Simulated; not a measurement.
**AlAs+ (doublet): one geometry, many settings at distance Al1–As2 = 2.035 Å**

Aim: run AlAs+ (doublet) at one geometry under a spread of methods and options, and see what each costs and gives.

Program: an electronic-structure code, Gaussian basis. Level of theory: the settings change from run to run. These are calculated values, not measurements.

28 further runs of the same task are left out: 8 for a known fault of the program, 13 that didn't finish, 7 set aside as unsound or not needed.

### Step 1. What is computed

The geometry derives from a PBE0/def2-TZVP stationary point (not a proven minimum). One bond is set to the value named and the two fragments are kept rigid. No spin-orbit coupling is included. The filled d shell of As may be among the frozen orbitals whatever the setting's name suggests; the logs give the count.

2 atoms, charge 1, spin multiplicity 2.

Atoms are counted from 1 here; the program's logs count them from 0.

Bond lengths: Al1–As2 2.035 Å.

### Step 2. HF/cc-pVDZ

Contents of in.yaml:

```yaml
crystal:
  periodic: [false, false, false]
  atoms:
    - {symbol: Al, position_ang: [0.000000, 0.000000, 0.000000]}
    - {symbol: As, position_ang: [0.000000, 0.000000, 2.035000]}
basis:
  gaussian: {orbitals: cc-pVDZ}
total_charge: 1
magnetization: {spin_polarized: false, initial_magnetization: 1}
hamiltonian: {xc: hf}
output: {orbitals: {seedname: orbitals}}
```

Started as:

```
$ dft run in.yaml --threads 1 --pin off --events-out ev --progress --plain --max-ram 2393MiB
```

What it wrote:

```text
Functional definition: HF
  name "HF"
  cite "Fock, Z. Phys. 61, 126 (1930) doi:10.1007/BF01340294"
  parent pbe
  exchange = exact_x
  correlation = 0
511 factors; integrals over basis functions are off by at most 8.8e-4 eV
mean field evaluation 1: about -67366.3696 eV, gradient 1.7e1 eV
mean field evaluation 2: about -67366.3737 eV, gradient 1.7e1 eV
mean field evaluation 4: about -67367.8096 eV, gradient 8.8e-1 eV
mean field evaluation 8: about -67367.8264 eV, gradient 4.1e-2 eV
mean field evaluation 16: about -67363.9181 eV, gradient 1.6e1 eV
mean field evaluation 32: about -67365.6375 eV, gradient 3.5e0 eV
mean field evaluation 64: about -67367.4653 eV, gradient 1.0e-3 eV
mean field -67367.82645105 eV, -2475.7219585234 hartree, gradient 1.6e-5 eV, S^2 0.750000; 1 other end points of the search recorded, 0 dependent functions left out
reference -67367.82645105 eV, -2475.7219585234 hartree; 23, 22 occupied and 22, 23 virtual orbitals, 511 factors
Total energy: -67367.82645105 eV, -2475.7219585234 hartree
```

Wall time 0.93 s (1 thread of Arm Neoverse V2, shared host).

### Step 3. MP2 on UHF/6-31G

Contents of in.yaml:

```yaml
crystal:
  periodic: [false, false, false]
  atoms:
    - {symbol: Al, position_ang: [0.000000, 0.000000, 0.000000]}
    - {symbol: As, position_ang: [0.000000, 0.000000, 2.035000]}
basis:
  gaussian: {orbitals: 6-31G}
total_charge: 1
magnetization: {spin_polarized: true, initial_magnetization: 1}
correlation: {method: mp2, electrons: valence}
accuracy: high
```

Launched as before.

What it wrote, cut to the lines that bear on the results:

```text
Functional definition: HF
  name "HF"
  cite "Fock, Z. Phys. 61, 126 (1930) doi:10.1007/BF01340294"
  parent pbe
[...]
682 factors; integrals over basis functions are off by at most 4.2e-9 eV
[...]
mean field -67359.25572848 eV, -2475.4069902784 hartree, gradient 7.8e-8 eV, S^2 1.769903; 17 other end points of the search recorded, 0 dependent functions left out
14 core orbitals not correlated: weight in the atoms' cores, before any rotation towards them, 1.000 or more for the frozen orbitals, at most 0.000 for the correlated occupied ones
reference -67359.25572848 eV, -2475.4069902784 hartree; 9, 8 occupied and 19, 20 virtual orbitals, 682 factors
second order -5.10535715 eV of doubles, -0.00000000 eV of singles
Total energy: -67364.36108563 eV, -2475.5946086930 hartree
```

Wall time 3.9 s (1 thread of Arm Neoverse V2, shared host).

From the report: ⟨S²⟩ of the determinant 1.770 (pure doublet: 0.75). The determinant is far from a pure spin state, so its energy mixes those of several spin states (harmless only where they are near-degenerate, as at dissociation).

### Step 4. MP2 on UHF/def2-SVP

Contents of in.yaml:

```yaml
crystal:
  periodic: [false, false, false]
  atoms:
    - {symbol: Al, position_ang: [0.000000, 0.000000, 0.000000]}
    - {symbol: As, position_ang: [0.000000, 0.000000, 2.035000]}
basis:
  gaussian: {orbitals: def2-SVP}
total_charge: 1
magnetization: {spin_polarized: true, initial_magnetization: 1}
correlation: {method: mp2, electrons: all}
```

Same command.

What it wrote, cut to the lines that bear on the results:

```text
Functional definition: HF
  name "HF"
  cite "Fock, Z. Phys. 61, 126 (1930) doi:10.1007/BF01340294"
  parent pbe
[...]
474 factors; integrals over basis functions are off by at most 8.8e-4 eV
[...]
mean field -67360.11728889 eV, -2475.4386520393 hartree, gradient 8.2e-7 eV, S^2 1.780711; 17 other end points of the search recorded, 0 dependent functions left out
reference -67360.11728889 eV, -2475.4386520393 hartree; 23, 22 occupied and 27, 28 virtual orbitals, 474 factors
second order -6.91522025 eV of doubles, -0.00000000 eV of singles
Total energy: -67367.03250914 eV, -2475.6927816960 hartree
```

Wall time 3.7 s (1 thread of Arm Neoverse V2, shared host).

From the report: ⟨S²⟩ of the determinant 1.781 (pure doublet: 0.75). The determinant is far from a pure spin state, so its energy mixes those of several spin states (harmless only where they are near-degenerate, as at dissociation).

### Step 5. MP2 on UHF/cc-pVDZ

in.yaml: that of step 4 with these lines changed.

```diff
@@ -6,5 +6,7 @@
 basis:
-  gaussian: {orbitals: def2-SVP}
+  gaussian: {orbitals: cc-pVDZ, point_charges: [{charge: 1.00, position_ang: [2.619, -0.540, 0.272]}]}
 total_charge: 1
 magnetization: {spin_polarized: true, initial_magnetization: 1}
+hamiltonian: {pseudopotentials: {relativity: none}}
 correlation: {method: mp2, electrons: all}
+output: {forces: true}
```

The command is unchanged.

What it wrote, cut to the lines that bear on the results:

```text
Functional definition: HF
  name "HF"
  cite "Fock, Z. Phys. 61, 126 (1930) doi:10.1007/BF01340294"
  parent pbe
[...]
511 factors; integrals over basis functions are off by at most 8.8e-4 eV
[...]
mean field -67364.85389300 eV, -2475.6127190298 hartree, gradient 2.6e-6 eV, S^2 1.493665; 12 other end points of the search recorded, 0 dependent functions left out
reference -67364.85389300 eV, -2475.6127190298 hartree; 23, 22 occupied and 22, 23 virtual orbitals, 511 factors
second order -3.35154773 eV of doubles, -0.00000000 eV of singles
[...]
Total energy: -67368.20544073 eV, -2475.7358861373 hartree
Atom 0 at     0.000000     0.000000     0.000000 Å, force    -0.274894     0.056679    -6.342664 eV/Å
Atom 1 at     0.000000     0.000000     2.035000 Å, force     0.144836    -0.029863     6.216617 eV/Å
Dipole moment:    -0.871656     0.179723    -0.856270 e Å
```

It took 5.5 s on 1 thread of Arm Neoverse V2, shared host.

From the report: ⟨S²⟩ of the determinant 1.494 (pure doublet: 0.75). The determinant is far from a pure spin state, so its energy mixes those of several spin states (harmless only where they are near-degenerate, as at dissociation).

### Step 6. BCCD on ROHF/cc-pVDZ

Contents of in.yaml:

```yaml
crystal:
  periodic: [false, false, false]
  atoms:
    - {symbol: Al, position_ang: [0.000000, 0.000000, 0.000000]}
    - {symbol: As, position_ang: [0.000000, 0.000000, 2.035000]}
basis:
  gaussian: {orbitals: cc-pVDZ}
total_charge: 1
magnetization: {spin_polarized: false, initial_magnetization: 1}
correlation: {method: bccd, electrons: valence}
output: {forces: true}
```

Launched as before.

What it wrote, cut to the lines that bear on the results:

```text
Functional definition: HF
  name "HF"
  cite "Fock, Z. Phys. 61, 126 (1930) doi:10.1007/BF01340294"
  parent pbe
[...]
511 factors; integrals over basis functions are off by at most 8.8e-4 eV
[...]
mean field -67367.82645105 eV, -2475.7219585234 hartree, gradient 1.3e-6 eV, S^2 0.750000; 12 other end points of the search recorded, 0 dependent functions left out
[...]
determinant -67367.82645105 eV, -2475.7219585234 hartree, with singles and doubles -67372.30749367 eV, -2475.8866338021 hartree
determinant -67367.46346611 eV, -2475.7086190727 hartree, with singles and doubles -67371.34812874 eV, -2475.8513777912 hartree
determinant -67365.59075478 eV, -2475.6397982008 hartree, with singles and doubles -67369.56679102 eV, -2475.7859148374 hartree
determinant -67364.59316293 eV, -2475.6031373764 hartree, with singles and doubles -67369.17862069 eV, -2475.7716498410 hartree
unrestricted determinant -67369.09236368 eV, -2475.7684799545 hartree, S^2 1.7794
14 core orbitals not correlated: weight in the atoms' cores, before any rotation towards them, 1.000 or more for the frozen orbitals, at most 0.000 for the correlated occupied ones
reference -67367.82645105 eV, -2475.7219585234 hartree; 9, 8 occupied and 22, 23 virtual orbitals, 511 factors
second order -3.87805982 eV of doubles, -0.05153496 eV of singles
cycle   1  -4.45992878 eV  change    2.1e-2 eV  update   2.5e-2
[...]
cycle  16  -4.46080008 eV  change    1.6e-7 eV  update   2.9e-7
[...]
Total energy: -67372.28725113 eV, -2475.8858899027 hartree
Atom 0 at     0.000000     0.000000     0.000000 Å, force    -0.000000    -0.000000    -5.568811 eV/Å
Atom 1 at     0.000000     0.000000     2.035000 Å, force     0.000000     0.000000     5.568811 eV/Å
Dipole moment:     0.000000    -0.000000    -1.140423 e Å
```

It took 10 s on 1 thread of Arm Neoverse V2, shared host.

From the report: correlation -4.4608 eV; largest double amplitude 0.17.

### Step 7. NEVPT2(1,8)/cc-pVDZ

in.yaml: that of step 6 with these lines changed.

```diff
@@ -9,3 +9,3 @@
 magnetization: {spin_polarized: false, initial_magnetization: 1}
-correlation: {method: bccd, electrons: valence}
-output: {forces: true}
+correlation: {method: sc_nevpt2, electrons: outside_noble_gas, active_space: {window: {electrons: 1, orbitals: 8}}}
+scf: {lower_state_search: light}
```

Same command.

What it wrote, cut to the lines that bear on the results:

```text
Functional definition: HF
  name "HF"
  cite "Fock, Z. Phys. 61, 126 (1930) doi:10.1007/BF01340294"
  parent pbe
[...]
511 factors; integrals over basis functions are off by at most 8.8e-4 eV
[...]
mean field -67367.82645105 eV, -2475.7219585234 hartree, gradient 1.3e-6 eV, S^2 0.750000; 10 other end points of the search recorded, 0 dependent functions left out
reference -67367.82645105 eV, -2475.7219585234 hartree; 23, 22 occupied and 22, 23 virtual orbitals, 511 factors
state -67367.82645105 eV, -2475.7219585234 hartree
state -67367.82645105 eV, -2475.7219585234 hartree; corrected -67371.06901537 eV, -2475.8411205641 hartree
state -67367.46346611 eV, -2475.7086190727 hartree
state -67367.46346611 eV, -2475.7086190727 hartree; corrected -67370.01100221 eV, -2475.8022392978 hartree
state -67367.82645105 eV, -2475.7219585234 hartree; corrected -67371.06901537 eV, -2475.8411205641 hartree
WARN: 7 active orbitals are nearly empty or full. The corrections depend on them more than the energy does, and are more stable in an active space without them
Total energy: -67371.06901537 eV, -2475.8411205641 hartree
```

Wall time 6.5 s (1 thread of Arm Neoverse V2, shared host).

From the report: 3 determinants; active occupations 1.00, 0.00, 0.00, 0.00, 0.00, 0.00, 0.00, 0.00. The report marks this result as in doubt.

### Step 8. All runs side by side

Where basis and cores are those of an earlier FCI/cc-pVDZ run (-67372.1591 eV), and the state is the same kind, the miss against it is given. † marks a result that the program doubts.

| level | correlated | functions | energy (eV) | from FCI (meV) | time |
| --- | --- | --- | --- | --- | --- |
| HF/cc-pVDZ |  | 45 | -67367.8265 | 4332.7 | 0.93 s |
| MP2 on UHF/6-31G | valence | 42 | -67364.3611 |  | 3.9 s |
| MP2 on UHF/def2-SVP | all | 50 | -67367.0325 |  | 3.7 s |
| MP2 on UHF/cc-pVDZ (beside a point charge) | all | 45 | -67368.2054 |  | 5.5 s |
| BCCD on ROHF/cc-pVDZ | valence | 45 | -67372.2873 |  | 10 s |
| NEVPT2(1,8)/cc-pVDZ † | outside noble gas | 45 | -67371.0690 | 1090.1 | 6.5 s |

### Step 9. Summary of results

| quantity | value |
| --- | --- |
| runs | 6 |
| quickest | HF/cc-pVDZ, 0.93 s |
| slowest | BCCD on ROHF/cc-pVDZ, 10 s |

In words: Total energies in different bases, with other cores or another treatment of relativity can't be set against each other. BCCD on ROHF/cc-pVDZ took 11 times as long as HF/cc-pVDZ; the jobs differ in more than the method. Hartree-Fock, CASSCF and CASCI lack dynamic correlation by design.
